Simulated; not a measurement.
# the adsorbate over Al (111): the energy landscape

Aim: for Al, follow the energy of an adatom of N against its height.

Method: DFT PBEsol, scalar-relativistic, plane waves, PAW.

2 further runs of the same task are left out: 2 set aside as unsound or not needed.

## Step 1: Starting point

It takes space group P-3m1 (No. 164, trigonal). The conventional cell has a = 2.839 Å, b = 2.839 Å, c = 23.955 Å, α = 90.00°, β = 90.00°, γ = 120.00°. Al (site symmetry 3m) has 9 Al at 2.84 Å as nearest neighbours. Al (site symmetry 3m) has 12 Al at 2.82 to 2.84 Å as nearest neighbours.

Structure file:

```
Al
1.0
     2.83943    0.00000    0.00000
    -1.41971    2.45902    0.00000
     0.00000    0.00000   23.95515
Al
4
Direct
  0.66667 0.33333 0.35483
  0.33333 0.66667 0.45161
  0.00000 0.00000 0.54724
  0.66667 0.33333 0.64434
```

Miller indices refer to the conventional cell of the relaxed bulk, Fm-3m (No. 225): a = 4.016 Å, b = 4.016 Å, c = 4.016 Å, α = 90.00°, β = 90.00°, γ = 90.00°.

This (111) slab, 7.0 Å thick as cut, with 17 Å of vacuum; its outer planes are Al (top) and Al (bottom), was relaxed beforehand with its lower half held: -2097.3226 eV, work function 4.10 eV.

## Step 2: N moved by +0.30 Å along the normal

The adatom is now moved up and down over its best place, with everything held.

The cell repeats along c, and a dipole correction in the vacuum removes the field between the copies.

Input file input.yaml:

```yaml
crystal:
  lattice:
    - [2.839427007, 0.0, 0.0]
    - [-1.4197135035, 2.4590159203, 0.0]
    - [0.0, 0.0, 25.955147329]
  atoms:
    - { symbol: Al, position: [0.6666666667, 0.3333333333, 0.3274880274] }
    - { symbol: Al, position: [0.3333333333, 0.6666666667, 0.4168106736] }
    - { symbol: Al, position: [0.0, 0.0, 0.5050682711] }
    - { symbol: Al, position: [0.6666666667, 0.3333333333, 0.5946851967] }
    - { symbol: "N", position: [1.0, 1.0, 0.6200821153] }
basis:
  ecutwfc: 420
kpoints:
  mp_grid: { grid: [12, 12, 1] }
hamiltonian:
  xc: pbesol
scf:
  occupations: { method: gaussian, width: 0.1 }
output:
  forces: true
  stress: true
  eigenvalues: true
efield:
  axis: 3
  dipole_correction: true
```

Log (excerpt; [...] marks lines left out):

```text
Warning: RAYON_NUM_THREADS=1 ignored (pool sized by the plan → 1); use --threads N
[...]
Pseudopotentials: kind: paw
Pseudopotential: Al, paw, valence charge 3, recommended cutoff 420 eV (normal), Al.paw
Pseudopotential: N, paw, valence charge 5, recommended cutoff 420 eV (normal), N.paw
Functional definition: PBEsol
[...]
Crystal: 5 atoms, lattice volume = 181.224 Å³
Basis set: ecut = 420 eV, 3567 PW (Γ), exchange–correlation on 40×40×360 points (8 copies of the dense FFT grid, shifted against one another)
Bands: 14, of which v1, the nominal top of the filled ones, is band 9 counted from 1 (8 counted from 0)
Symmetry: 6 space group operations
Space group: P3m1 (ITA 156), of the structure as read, at distance tolerance 5.7e-5 Å
k-points: 19 of 144 (time reversal used)
[...]
SCF iter   1: F=—  HF=-2476.470328 eV  |F-HF|=—  |Δ(HF+E_count)|=         —  Δρ=3.44e-3  dr2=9.94e-2  ethr=1.77e-3  p=-0.129 e·Å  D=-1.29e-1 V/Å  ΔV_dip=3.34 eV  dr2_dipole=4.66e-3  V_vac-E_F(+/−)=7.44/4.11 eV  ⟨swp⟩=9.3  Hψ=2342  notcnv=0
[...]
SCF iter   7: F=-2476.456109 eV  HF=-2476.456109 eV  |F-HF|=5.23e-8  |Δ(HF+E_count)|=   4.19e-7  Δρ=1.74e-6  dr2=4.89e-9  ethr=5.88e-10  p=-0.120 e·Å  D=-1.20e-1 V/Å  ΔV_dip=3.11 eV  dr2_dipole=2.35e-10  V_vac-E_F(+/−)=7.21/4.10 eV  ⟨swp⟩=12.0  Hψ=1618  notcnv=0
[...]
SCF converged after 7 iterations
Free energy (F): -2476.456109 eV
[...]
E sigma→0 (E₀):  -2476.452755 eV
Entropy (-TS):   -0.006709 eV (-1.342 meV/atom)
Fermi energy:    -0.498217 eV
Dipole field:    D = -0.119863 V/Å  (p = -0.120044 e·Å, saw-weighted, corrected)
Work function:   Φ+ = 7.2150 eV   Φ− = 4.1039 eV
Levels:          The Fermi level and band energies are counted from a zero that moves with the ramp; work functions are not
[...]
--- Forces (eV/Å), atoms counted from 1 ---
  atom   1  Al     0.00000000     0.00000000    -0.00136204
  atom   2  Al     0.00000000     0.00000000    -0.02674409
  atom   3  Al    -0.00000000    -0.00000000    -0.13196904
  atom   4  Al     0.00000000    -0.00000000     2.32709043
  atom   5  N     -0.00000000     0.00000000    -2.16706542
[...]
--- Stress (GPa, compression-positive) ---
        5.993669       0.000000       0.000000
        0.000000       5.993669       0.000000
        0.000000       0.000000      -0.874719
  P = ⅓ Tr σ = 3.7042 GPa (37.042 kbar)
--- Band table (eV; the first three rows and the last of 19) ---
  k-point 0: bands = ["-15.5246", "-11.1998", "-9.7196", "-7.5082", "-4.9413", "-2.5077", "-0.5272", "-0.5272", "0.1568", "2.8306", "4.0380", "5.1662", "6.2957", "6.9359"]
[...]
```

It took 8.7 s on 1 thread of an Arm CPU, shared host; peak memory 0.35 GiB.

From the log: work function 7.21 eV (top face), 4.10 eV (bottom face); dipole along +c -0.120 e·Å per cell.

## Step 3: N moved by -0.30 Å along the normal

input.yaml, as its differences from that of step 2:

```diff
@@ -10,3 +10,3 @@
     - { symbol: Al, position: [0.6666666667, 0.3333333333, 0.5946851967] }
-    - { symbol: "N", position: [1.0, 1.0, 0.6200821153] }
+    - { symbol: "N", position: [1.0, 1.0, 0.5969653134] }
 basis:
```

Log (excerpt; [...] marks lines left out):

```text
Warning: RAYON_NUM_THREADS=1 ignored (pool sized by the plan → 1); use --threads N
[...]
[... 4 set-up lines as earlier in the session ...]
[...]
Crystal: 5 atoms, lattice volume = 181.224 Å³
Basis set: ecut = 420 eV, 3567 PW (Γ), exchange–correlation on 40×40×360 points (8 copies of the dense FFT grid, shifted against one another)
Bands: 14, of which v1, the nominal top of the filled ones, is band 9 counted from 1 (8 counted from 0)
[... 2 set-up lines as earlier in the session ...]
k-points: 19 of 144 (time reversal used)
[...]
Fermi energy:    1.155400 eV
Dipole field:    D = 0.059044 V/Å  (p = 0.059133 e·Å, saw-weighted, corrected)
Work function:   Φ+ = 2.6201 eV   Φ− = 4.1525 eV
Levels:          The Fermi level and band energies are counted from a zero that moves with the ramp; work functions are not
[...]
--- Forces (eV/Å), atoms counted from 1 ---
  atom   1  Al     0.00000000     0.00000000    -0.01611206
  atom   2  Al     0.00000000     0.00000000    -0.08409887
  atom   3  Al    -0.00000000    -0.00000000    -0.41183764
  atom   4  Al     0.00000000    -0.00000000    -0.46972403
  atom   5  N      0.00000000    -0.00000000     0.98183813
[...]
--- Stress (GPa, compression-positive) ---
       11.893635       0.000000       0.000000
       -0.000000      11.893635      -0.000000
        0.000000       0.000000       1.339656
  P = ⅓ Tr σ = 8.3756 GPa (83.756 kbar)
--- Band table (eV; the first three rows and the last of 19) ---
  k-point 0: bands = ["-16.9493", "-9.5458", "-8.1801", "-6.3015", "-3.9896", "-2.6860", "-2.6860", "-1.2500", "1.8519", "3.2328", "4.2337", "5.0228", "5.3205", "6.6057"]
[...]
```

Wall time 9.6 s (1 thread of an Arm CPU, shared host); peak memory 0.35 GiB.

From the log: work function 2.62 eV (top face), 4.15 eV (bottom face); dipole along +c 0.059 e·Å per cell.

## Step 4: N moved by +0.70 Å along the normal

input.yaml, as its differences from that of step 3:

```diff
@@ -10,3 +10,3 @@
     - { symbol: Al, position: [0.6666666667, 0.3333333333, 0.5946851967] }
-    - { symbol: "N", position: [1.0, 1.0, 0.5969653134] }
+    - { symbol: "N", position: [1.0, 1.0, 0.6354933166] }
 basis:
```

Log (excerpt; [...] marks lines left out):

```text
Warning: RAYON_NUM_THREADS=1 ignored (pool sized by the plan → 1); use --threads N
[...]
[... 4 set-up lines as earlier in the session ...]
[...]
Crystal: 5 atoms, lattice volume = 181.224 Å³
Basis set: ecut = 420 eV, 3567 PW (Γ), exchange–correlation on 40×40×360 points (8 copies of the dense FFT grid, shifted against one another)
Bands: 14, of which v1, the nominal top of the filled ones, is band 9 counted from 1 (8 counted from 0)
[... 2 set-up lines as earlier in the session ...]
k-points: 19 of 144 (time reversal used)
[...]
Fermi energy:    -0.545727 eV
Dipole field:    D = -0.149018 V/Å  (p = -0.149242 e·Å, saw-weighted, corrected)
Work function:   Φ+ = 7.8369 eV   Φ− = 3.9691 eV
Levels:          The Fermi level and band energies are counted from a zero that moves with the ramp; work functions are not
[...]
--- Forces (eV/Å), atoms counted from 1 ---
  atom   1  Al     0.00000000     0.00000000     0.04992865
  atom   2  Al     0.00000000     0.00000000    -0.03317063
  atom   3  Al    -0.00000000    -0.00000000    -0.15732333
  atom   4  Al     0.00000000    -0.00000000     3.84828404
  atom   5  N     -0.00000000     0.00000000    -3.70755897
[...]
--- Stress (GPa, compression-positive) ---
        1.398492       0.000000       0.000000
       -0.000000       1.398492       0.000000
        0.000000       0.000000      -3.319991
  P = ⅓ Tr σ = -0.1743 GPa (-1.743 kbar)
--- Band table (eV; the first three rows and the last of 19) ---
  k-point 0: bands = ["-15.3263", "-11.3777", "-9.9995", "-7.9445", "-5.4194", "-3.0270", "-0.5030", "0.0964", "0.0964", "2.2146", "3.6410", "4.8238", "6.1697", "7.2547"]
[...]
```

Run time: 9.4 s. Hardware: 1 thread of an Arm CPU, shared host; peak memory 0.36 GiB.

This gives work function 7.84 eV (top face), 3.97 eV (bottom face); dipole along +c -0.149 e·Å per cell.

## Step 5: Height changed by +1.20 Å

input.yaml, as its differences from that of step 4:

```diff
@@ -10,3 +10,3 @@
     - { symbol: Al, position: [0.6666666667, 0.3333333333, 0.5946851967] }
-    - { symbol: "N", position: [1.0, 1.0, 0.6354933166] }
+    - { symbol: "N", position: [1.0, 1.0, 0.6547573182] }
 basis:
```

Log (excerpt; [...] marks lines left out):

```text
[...]
SCF converged after 7 iterations
Free energy (F): -2473.285482 eV
[...]
E sigma→0 (E₀):  -2473.277538 eV
Entropy (-TS):   -0.015888 eV (-3.178 meV/atom)
Fermi energy:    -0.469412 eV
Dipole field:    D = -0.145435 V/Å  (p = -0.145654 e·Å, saw-weighted, corrected)
Work function:   Φ+ = 7.8512 eV   Φ− = 4.0765 eV
Levels:          The Fermi level and band energies are counted from a zero that moves with the ramp; work functions are not
[...]
--- Forces (eV/Å), atoms counted from 1 ---
  atom   1  Al     0.00000000     0.00000000    -0.02811914
  atom   2  Al    -0.00000000     0.00000000    -0.00688457
  atom   3  Al     0.00000000    -0.00000000     0.06587809
  atom   4  Al     0.00000000    -0.00000000     3.81713325
  atom   5  N     -0.00000000     0.00000000    -3.84799938
[...]
--- Stress (GPa, compression-positive) ---
       -1.681528       0.000000       0.000000
        0.000000      -1.681528      -0.000000
        0.000000      -0.000000      -5.239764
  P = ⅓ Tr σ = -2.8676 GPa (-28.676 kbar)
--- Band table (eV; the first three rows and the last of 19) ---
  k-point 0: bands = ["-14.6430", "-11.3628", "-10.1115", "-8.2706", "-5.8784", "-3.5789", "-1.1023", "0.6298", "0.6298", "1.5112", "3.3872", "4.5291", "5.7537", "7.1472"]
[...]
```

Run time: 8.3 s. Hardware: 1 thread of an Arm CPU, shared host; peak memory 0.35 GiB.

Read from this run: work function 7.85 eV (top face), 4.08 eV (bottom face); dipole along +c -0.146 e·Å per cell.

(Continued in part 2 of 2.)
